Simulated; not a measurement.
# SrO: stress in a strained cell

SrO is deformed so: equal xx and yy strain of +2 %. What stress and forces result, by LAPW, PAW and all-electron datasets made for the crystal?

Computed with an electronic-structure code (DFT PBEsol, scalar-relativistic, unless a step's input says otherwise).

## 1. The structure to begin with

It takes space group Fm-3m (No. 225, cubic). Conventional cell: a = 5.140 Å, b = 5.140 Å, c = 5.140 Å, α = 90.00°, β = 90.00°, γ = 90.00°. Sr (site symmetry m-3m) is surrounded by 6 O at 2.57 Å. Around O (site symmetry m-3m) lie 6 Sr at 2.57 Å.

As a file:

```cif
data_structure
_symmetry_space_group_name_H-M 'P 1'
_symmetry_Int_Tables_number 1
_cell_length_a 3.6342
_cell_length_b 3.6342
_cell_length_c 3.6342
_cell_angle_alpha 60.000
_cell_angle_beta 60.000
_cell_angle_gamma 60.000
_cell_volume 33.94
loop_
_atom_site_label
_atom_site_type_symbol
_atom_site_fract_x
_atom_site_fract_y
_atom_site_fract_z
_atom_site_occupancy
Sr1 Sr 0.00000 0.00000 0.00000 1
O1 O 0.50000 0.50000 0.50000 1
```

Atoms are numbered in the order of the input: Sr1, O2.

## 2. After the deformation

Space group Fm-3m before, I4/mmm after.

## 3. Full-potential LAPW

File input.yaml:

```yaml
crystal:
  lattice:
    - [0.0, 2.621196, 2.5698]
    - [2.621196, 0.0, 2.5698]
    - [2.621196, 2.621196, 0.0]
  atoms:
    - { symbol: Sr, position: [0.0, 0.0, 0.0] }
    - { symbol: O, position: [0.5, 0.5, 0.5] }
kpoints:
  mp_grid: { grid: [8, 8, 8] }
  band_path:
    path:
      - [0.0, 0.0, 0.0]
      - [0.0, 0.5, 0.5]
      - [0.25, 0.75, 0.5]
      - [0.0, 0.5, 0.0]
      - [0.0, 0.0, 0.0]
      - [0.5, 0.5, 0.0]
      - [0.38005, 0.61995, 0.0]
      - [-0.38005, 0.38005, 0.0]
      - [0.0, 0.0, 0.0]
    npoints: 5
scf:
  occupations: { method: fermi_dirac, width: 0.03 }
hamiltonian:
  xc: pbesol
  pseudopotentials: { kind: all_electron, lapw: { basis_error: 0.0005 } }
output:
  forces: true
  stress: true
  eigenvalues: true
```

On the command line:

```sh
dft run input.yaml --threads 1 --pin off --max-ram 3072MiB --backend cpu --events-out ev --progress --plain --runs-dir out
```

Standard output (excerpt; [...] marks lines left out):

```text
LAPW: plane waves up to 7.833 Å⁻¹, error target 5.0e-4 eV per atom; small_component_spin mean_spin; O in spheres of 1.244 Å, 6 of its electrons in bands, Dirac shells []; Sr in spheres of 1.326 Å, 28 of its electrons in bands, Dirac shells []
[...]
Pseudopotentials: kind: all_electron
Pseudopotential: Sr, LAPW, valence charge 28, Koelling and Harmon's equation, gaussian nucleus
Pseudopotential: O, LAPW, valence charge 6, Koelling and Harmon's equation, gaussian nucleus
Functional definition: PBEsol
[...]
Crystal: 2 atoms, lattice volume = 35.312 Å³
Basis set: ecut = 233.74211217075745 eV, 283 PW (Γ), exchange–correlation at level 2
Bands: 21, of which v1, the nominal top of the filled ones, is band 17 counted from 1 (16 counted from 0)
Symmetry: 16 space group operations
Space group: I4/mmm (ITA 139), of the structure as read, at distance tolerance 3.3e-5 Å
k-points: 59 of 512
[...]
SCF iter   1: F=—  HF=-88513.928464 eV  |F-HF|=—  |Δ(HF+E_count)|=         —  Δρ=6.86e-2  dr2=2.62e0  ethr=7.72e-3  ⟨swp⟩=2.0  Hψ=7637  notcnv=0
[...]
the basis was enlarged: its passes take 82.8 KiB over the memory plan, 1 of 1 planned eigensolver slots
[...]
SCF iter   8: F=-88511.942216 eV  HF=-88511.942216 eV  |F-HF|=4.55e-8  |Δ(HF+E_count)|=   1.38e-5  Δρ=7.84e-6  dr2=3.25e-8  ethr=1.20e-8  ⟨swp⟩=2.0  Hψ=3540  notcnv=0
[...]
NSCF: frozen V_eff on 41 k-points
SCF converged after 8 iterations
Free energy (F): -88511.942216 eV
[...]
E sigma→0 (E₀):  -88511.942216 eV
Fermi energy:    10.386769 eV
[...]
--- Forces (eV/Å), atoms counted from 1 ---
  atom   1  Sr    -0.00000000    -0.00000000     0.00000000
  atom   2  O      0.00000000    -0.00000000    -0.00000000
[...]
--- Stress (GPa, compression-positive) ---
       -4.772450       0.000000      -0.000000
        0.000000      -4.772450      -0.000000
       -0.000000      -0.000000      -2.721487
  P = ⅓ Tr σ = -4.0888 GPa (-40.888 kbar)
--- Band table (eV; the first three rows and the last of 59) ---
  k-point 0: bands = ["-315.5167", "-238.1193", "-238.1193", "-238.1148", "-110.3212", "-110.3179", "-110.3179", "-110.3169", "-110.3123", "-23.5341", "-6.1566", "-5.2288", "-5.2288", "-5.2179", "8.7470", "8.7470", "8.8114", "12.3455", "14.8459", "14.8459", "14.9934"]
[...]
```

It took 6.3 s on 1 thread of Intel Xeon 6975P-C (Granite Rapids), shared host; peak memory 0.34 GiB.

This run gives: pressure -4.09 GPa; gap 3.13 eV, indirect from Γ to M.

## 4. PAW with frozen cores

File input.yaml:

```yaml
crystal:
  lattice:
    - [0.0, 2.621196, 2.5698]
    - [2.621196, 0.0, 2.5698]
    - [2.621196, 2.621196, 0.0]
  atoms:
    - { symbol: Sr, position: [0.0, 0.0, 0.0] }
    - { symbol: O, position: [0.5, 0.5, 0.5] }
kpoints:
  mp_grid: { grid: [8, 8, 8] }
scf:
  occupations: { method: fermi_dirac, width: 0.03 }
hamiltonian:
  xc: pbesol
  pseudopotentials: { kind: paw }
output:
  forces: true
  stress: true
  eigenvalues: true
  efg: { contact_densities: true }
```

On the command line:

```sh
dft run input.yaml --threads 1 --pin off --max-ram 3072MiB --backend cpu --events-out ev --progress --plain --runs-dir out
```

Standard output (excerpt; [...] marks lines left out):

```text
Sr: output.efg is read without spin–orbit coupling, which moves field gradients at and beside such atoms by some per cent and up to a factor of two; PAW files take it under magnetization.noncollinear and magnetization.spin_orbit
[...]
Pseudopotentials: kind: paw
Pseudopotential: Sr, paw, valence charge 10, recommended cutoff 420 eV (normal)
Pseudopotential: O, paw, valence charge 6, recommended cutoff 420 eV (normal)
[... 1 set-up line as earlier in the session ...]
[...]
Crystal: 2 atoms, lattice volume = 35.312 Å³
Basis set: ecut = 420 eV, 693 PW (Γ), exchange–correlation on 50×50×50 points (8 copies of the dense FFT grid, shifted against one another)
Bands: 12, of which v1, the nominal top of the filled ones, is band 8 counted from 1 (7 counted from 0)
[... 2 set-up lines as earlier in the session ...]
k-points: 59 of 512
[...]
Fermi energy:    8.971842 eV
[...]
--- Forces (eV/Å), atoms counted from 1 ---
  atom   1  Sr     0.00000000     0.00000000     0.00000000
  atom   2  O      0.00000000    -0.00000000    -0.00000000
[...]
--- Stress (GPa, compression-positive) ---
       -4.774377       0.000000      -0.000000
        0.000000      -4.774377      -0.000000
       -0.000000      -0.000000      -2.725183
  P = ⅓ Tr σ = -4.0913 GPa (-40.913 kbar)
--- PAW observables at the nuclei: V_zz in 10²¹ V/m², potentials from the cell's mean, atoms counted from 1 ---
  atom   1  Sr V_zz =    -1.939710   η = 0.0000   by run symmetry: allowed
            electrostatic potential = -5510.973122 V   contact ρ = 400383.508881 e/Å³
  atom   2  O  V_zz =    -0.636148   η = 0.0000   by run symmetry: allowed
            electrostatic potential = -624.875458 V   contact ρ = 2143.900827 e/Å³
--- Band table (eV; the first three rows and the last of 59) ---
  k-point 0: bands = ["-24.9499", "-7.5737", "-6.6446", "-6.6446", "-6.6337", "7.3312", "7.3312", "7.3959", "10.9292", "13.4317", "13.4317", "13.5790"]
[...]
```

Run time: 1.6 s. Hardware: 1 thread of Intel Xeon 6975P-C (Granite Rapids), shared host; peak memory 0.35 GiB.

This run gives: pressure -4.09 GPa; gap on the k mesh 3.13 eV; Vzz Sr1 -1.94 (η = 0.00), O2 -0.64 (η = 0.00) (10²¹ V/m²).

## 5. Datasets made for this crystal

Changes to input.yaml since step 4:

```diff
@@ -14,3 +14,3 @@
   xc: pbesol
-  pseudopotentials: { kind: paw }
+  pseudopotentials: { kind: all_electron, datasets: crystal }
 output:
```

On the command line:

```sh
dft run input.yaml --threads 1 --pin off --max-ram 3072MiB --backend cpu --events-out ev --progress --plain --runs-dir out
```

Standard output:

```text
hamiltonian.pseudopotentials.datasets: crystal makes datasets for this crystal and solves the spheres of its atoms anew in each pass: cutoff 300.0 eV, the density's 1200.0 eV; for an error of 0.50 meV an atom under PBE, 1.0 meV for the cell; an energy difference from a run of another recipe may be off by several times the error for the cell, under r2SCAN by more, where some 0.1 meV an atom stays at smaller errors; O in spheres of 1.191 Å, 6 of its electrons in bands; Sr in spheres of 1.376 Å, 10 of its electrons in bands
Sr: output.efg is read without spin–orbit coupling, which moves field gradients at and beside such atoms by some per cent and up to a factor of two; PAW files take it under magnetization.noncollinear and magnetization.spin_orbit
Engine: dft
[... 1 set-up line as earlier in the session ...]
Pseudopotential: Sr, paw, valence charge 10, recommended cutoff 300 eV (normal), Koelling and Harmon's equation, gaussian nucleus
Pseudopotential: O, paw, valence charge 6, recommended cutoff 300 eV (normal), Koelling and Harmon's equation, gaussian nucleus
[... 1 set-up line as earlier in the session ...]
  exchange = pbesol_x
  correlation = pbesol_c
Crystal: 2 atoms, lattice volume = 35.312 Å³
Basis set: ecut = 300 eV, 411 PW (Γ), exchange–correlation on 48×48×48 points (8 copies of the dense FFT grid, shifted against one another)
Bands: 12, of which v1, the nominal top of the filled ones, is band 8 counted from 1 (7 counted from 0)
[... 2 set-up lines as earlier in the session ...]
k-points: 59 of 512
Non-local potential: Sr, projectors of the file, l = 0: 2, l = 1: 2, l = 2: 2
Non-local potential: O, projectors of the file, l = 0: 2, l = 1: 2
PAW form: soft (Blöchl's): semilocal exchange-correlation on the pseudo side does not see the compensation charge
PAW one-centre angular grid: Sr, 110 points (default); XC on its mesh's 1893 points in the sphere
PAW one-centre angular grid: O, 110 points (default); XC on its mesh's 2003 points in the sphere
Initial density: superposition of atomic densities (neutral atoms: chi_scale 0, normalization atom)
Initial wavefunctions: pseudopotential atomic-orbital guess
Functional: x = pbesol(κ = 0.804, μ = 0.12345679012345678), c = pbesol(β = 0.046)
iter 1 solved again at ethr=4.67e-2 eV; its pass at ethr=1.00e-1 eV (dr2=7.48e0 eV) is discarded
SCF iter   1: F=—  HF=-88513.815336 eV  |F-HF|=—  |Δ(HF+E_count)|=         —  Δρ=1.26e-1  dr2=7.44e0  ethr=4.67e-2  ⟨swp⟩=2.1  Hψ=3935  notcnv=0
preconditioner: auto → none  [insulator: Δε(μ)=5.955 eV  Ē_g=17.047 eV  σ=0.030 eV  W_gap=1.00  n_scr=8 (ndim 8)  ℏωp=23.4 eV  f_vac=0.000  D(μ)=0.00/eV (n_scr^D=0)  ε∞_Penn≈2.9]
SCF iter   2: F=—  HF=-88513.402406 eV  |F-HF|=—  |Δ(HF+E_count)|=   4.13e-1  Δρ=1.36e-1  dr2=6.06e0  ethr=4.65e-2  ⟨swp⟩=4.1  Hψ=2003  notcnv=0  defer=4
iter 3 solved again at ethr=1.51e-3 eV; its pass at ethr=3.79e-2 eV (dr2=2.41e-1 eV) is discarded
SCF iter   3: F=—  HF=-88511.961455 eV  |F-HF|=—  |Δ(HF+E_count)|=    1.44e0  Δρ=2.01e-2  dr2=2.42e-1  ethr=1.51e-3  ⟨swp⟩=2.9  Hψ=3147  notcnv=0  defer=13
SCF iter   4: F=—  HF=-88511.986819 eV  |F-HF|=—  |Δ(HF+E_count)|=   2.54e-2  Δρ=2.01e-2  dr2=2.10e-1  ethr=1.51e-3  ⟨swp⟩=3.9  Hψ=1924  notcnv=0  defer=3
SCF iter   5: F=—  HF=-88511.954879 eV  |F-HF|=—  |Δ(HF+E_count)|=   3.19e-2  Δρ=1.11e-2  dr2=6.47e-2  ethr=1.31e-3  ⟨swp⟩=2.0  Hψ=1725  notcnv=0  defer=1
SCF iter   6: F=—  HF=-88511.942565 eV  |F-HF|=—  |Δ(HF+E_count)|=   1.23e-2  Δρ=2.64e-3  dr2=3.55e-3  ethr=4.05e-4  ⟨swp⟩=3.0  Hψ=1592  notcnv=0  defer=1
SCF iter   7: F=—  HF=-88511.942417 eV  |F-HF|=—  |Δ(HF+E_count)|=   1.47e-4  Δρ=7.20e-4  dr2=2.57e-4  ethr=2.22e-5  ⟨swp⟩=3.0  Hψ=1655  notcnv=0  defer=3
SCF iter   8: F=—  HF=-88511.942374 eV  |F-HF|=—  |Δ(HF+E_count)|=   4.33e-5  Δρ=7.80e-5  dr2=3.14e-6  ethr=1.61e-6  ⟨swp⟩=3.0  Hψ=1372  notcnv=0
SCF iter   9: F=—  HF=-88511.942369 eV  |F-HF|=—  |Δ(HF+E_count)|=   5.17e-6  Δρ=2.59e-5  dr2=3.76e-7  ethr=1.96e-8  ⟨swp⟩=3.0  Hψ=1310  notcnv=0
SCF iter  10: F=-88511.942369 eV  HF=-88511.942369 eV  |F-HF|=1.46e-10  |Δ(HF+E_count)|=   7.70e-8  Δρ=1.07e-6  dr2=1.88e-10  ethr=2.35e-9  ⟨swp⟩=3.0  Hψ=1345  notcnv=0
SCF 1 converged in 10 iterations: F = -88511.942372 eV  dr2 = 1.88e-10
  Residual-converged pass: ⟨swp⟩=3.9  Hψ=1727  notcnv=0  max |occ|·‖R‖ = 5.2e-6 eV (tolerance 5.3e-6 eV)  dr2=2.91e-10  dr2_onsite=3.13e-10  max |Δocc| = 0.0e0
SCF converged after 10 iterations
Free energy (F): -88511.942372 eV
Harris-Foulkes:  -88511.942372 eV  (|F-HF|=1.46e-10)
Internal energy: -88511.942372 eV  (E = F + TS)
E sigma→0 (E₀):  -88511.942372 eV
Past the cutoff: the bands carry plane waves up to 1.75 times it, of which those up to 1.5 times it add -0.000159 eV an atom, each by itself; the spheres take 0.000060 eV an atom off the energy for waves past 1.75 times it
By the cutoff:   a pressure is off by up to 0.005 GPa (1.2 times the spheres' own share and the shells' term, over an atom's volume, and 0.004 GPa: a bound that held against runs at twice the plane waves)
Past the cutoffs: a stress includes 0.0011 GPa for waves and charges beyond them, in addition to the slope of what the spheres take
In the spheres:  the bands' charges fall short by 2.9e-7 e at most (sound up to 1e-3)
Fermi energy:    10.386739 eV
--- Per-component energies (eV) ---
  The terms above E_closure are by the made datasets' own strengths, without shells solved beside the bands.
--- Forces (eV/Å), atoms counted from 1 ---
  atom   1  Sr     0.00000000     0.00000000     0.00000000
  atom   2  O      0.00000000    -0.00000000    -0.00000000
  max |Σ_I F_I| component: 1.03e-29 eV/Å
--- Stress (GPa, compression-positive) ---
       -4.772299       0.000000      -0.000000
        0.000000      -4.772299       0.000000
       -0.000000      -0.000000      -2.720628
  P = ⅓ Tr σ = -4.0884 GPa (-40.884 kbar)
--- PAW observables at the nuclei: V_zz in 10²¹ V/m², potentials from the cell's mean, atoms counted from 1 ---
  atom   1  Sr V_zz =    -1.924073   η = 0.0000   by run symmetry: allowed
            electrostatic potential = -5509.051339 V   contact ρ = 400449.785684 e/Å³
  atom   2  O  V_zz =    -0.632909   η = 0.0000   by run symmetry: allowed
            electrostatic potential = -624.128847 V   contact ρ = 2144.415893 e/Å³
--- Band table (eV; the first three rows and the last of 59) ---
  k-point 0: bands = ["-23.5339", "-6.1568", "-5.2286", "-5.2286", "-5.2177", "8.7468", "8.7468", "8.8111", "12.3456", "14.8459"]
  k-point 1: bands = ["-23.5166", "-6.5191", "-5.2424", "-5.2315", "-4.9055", "8.3114", "8.5687", "8.6059", "13.0416", "14.7179"]
  k-point 2: bands = ["-23.4744", "-7.0660", "-5.2753", "-5.2540", "-4.4644", "7.5053", "8.1824", "8.2007", "14.4810", "14.6873"]
  k-point 58: bands = ["-23.3730", "-6.1152", "-6.0983", "-5.5832", "-5.5832", "8.3710", "8.6401", "8.6401", "11.9446", "16.2929"]
```

Run time: 3.4 s. Hardware: 1 thread of Intel Xeon 6975P-C (Granite Rapids), shared host; peak memory 0.42 GiB.

This run gives: pressure -4.09 GPa; gap on the k mesh 3.13 eV; Vzz Sr1 -1.92 (η = 0.00), O2 -0.63 (η = 0.00) (10²¹ V/m²).

## 6. Side by side

Stress (GPa, compression positive):

```tsv
method	xx	yy	zz	yz	xz	xy
LAPW	-4.77	-4.77	-2.72	0.00	0.00	0.00
PAW	-4.77	-4.77	-2.73	0.00	0.00	0.00
crystal datasets	-4.77	-4.77	-2.72	0.00	0.00	0.00
```

| method | pressure (GPa) | gap on the k mesh (eV) | Vzz Sr1 (10²¹ V/m²) | Vzz O2 (10²¹ V/m²) | SCF cycles, all passes |
| --- | --- | --- | --- | --- | --- |
| LAPW | -4.09 | 3.13 | – | – | 8 |
| PAW | -4.09 | 3.13 | -1.94 | -0.64 | 6 |
| crystal datasets | -4.09 | 3.13 | -1.92 | -0.63 | 10 |

## 7. Outcome

| quantity | value |
| --- | --- |
| pressure | LAPW -4.09, PAW -4.09, crystal datasets -4.09 GPa |
| largest shear or deviatoric stress (LAPW) | 1.37 GPa |

**Reading.** The largest part of the stress beyond the pressure is 1.37 GPa in size, in the zz component; the atoms are carried along and not relaxed. No run of the undeformed cell stands beside it, so the pressure holds what the given cell had before the change. PAW: stress within 0.01 GPa of LAPW. Crystal datasets: stress within 0.01 GPa of LAPW.
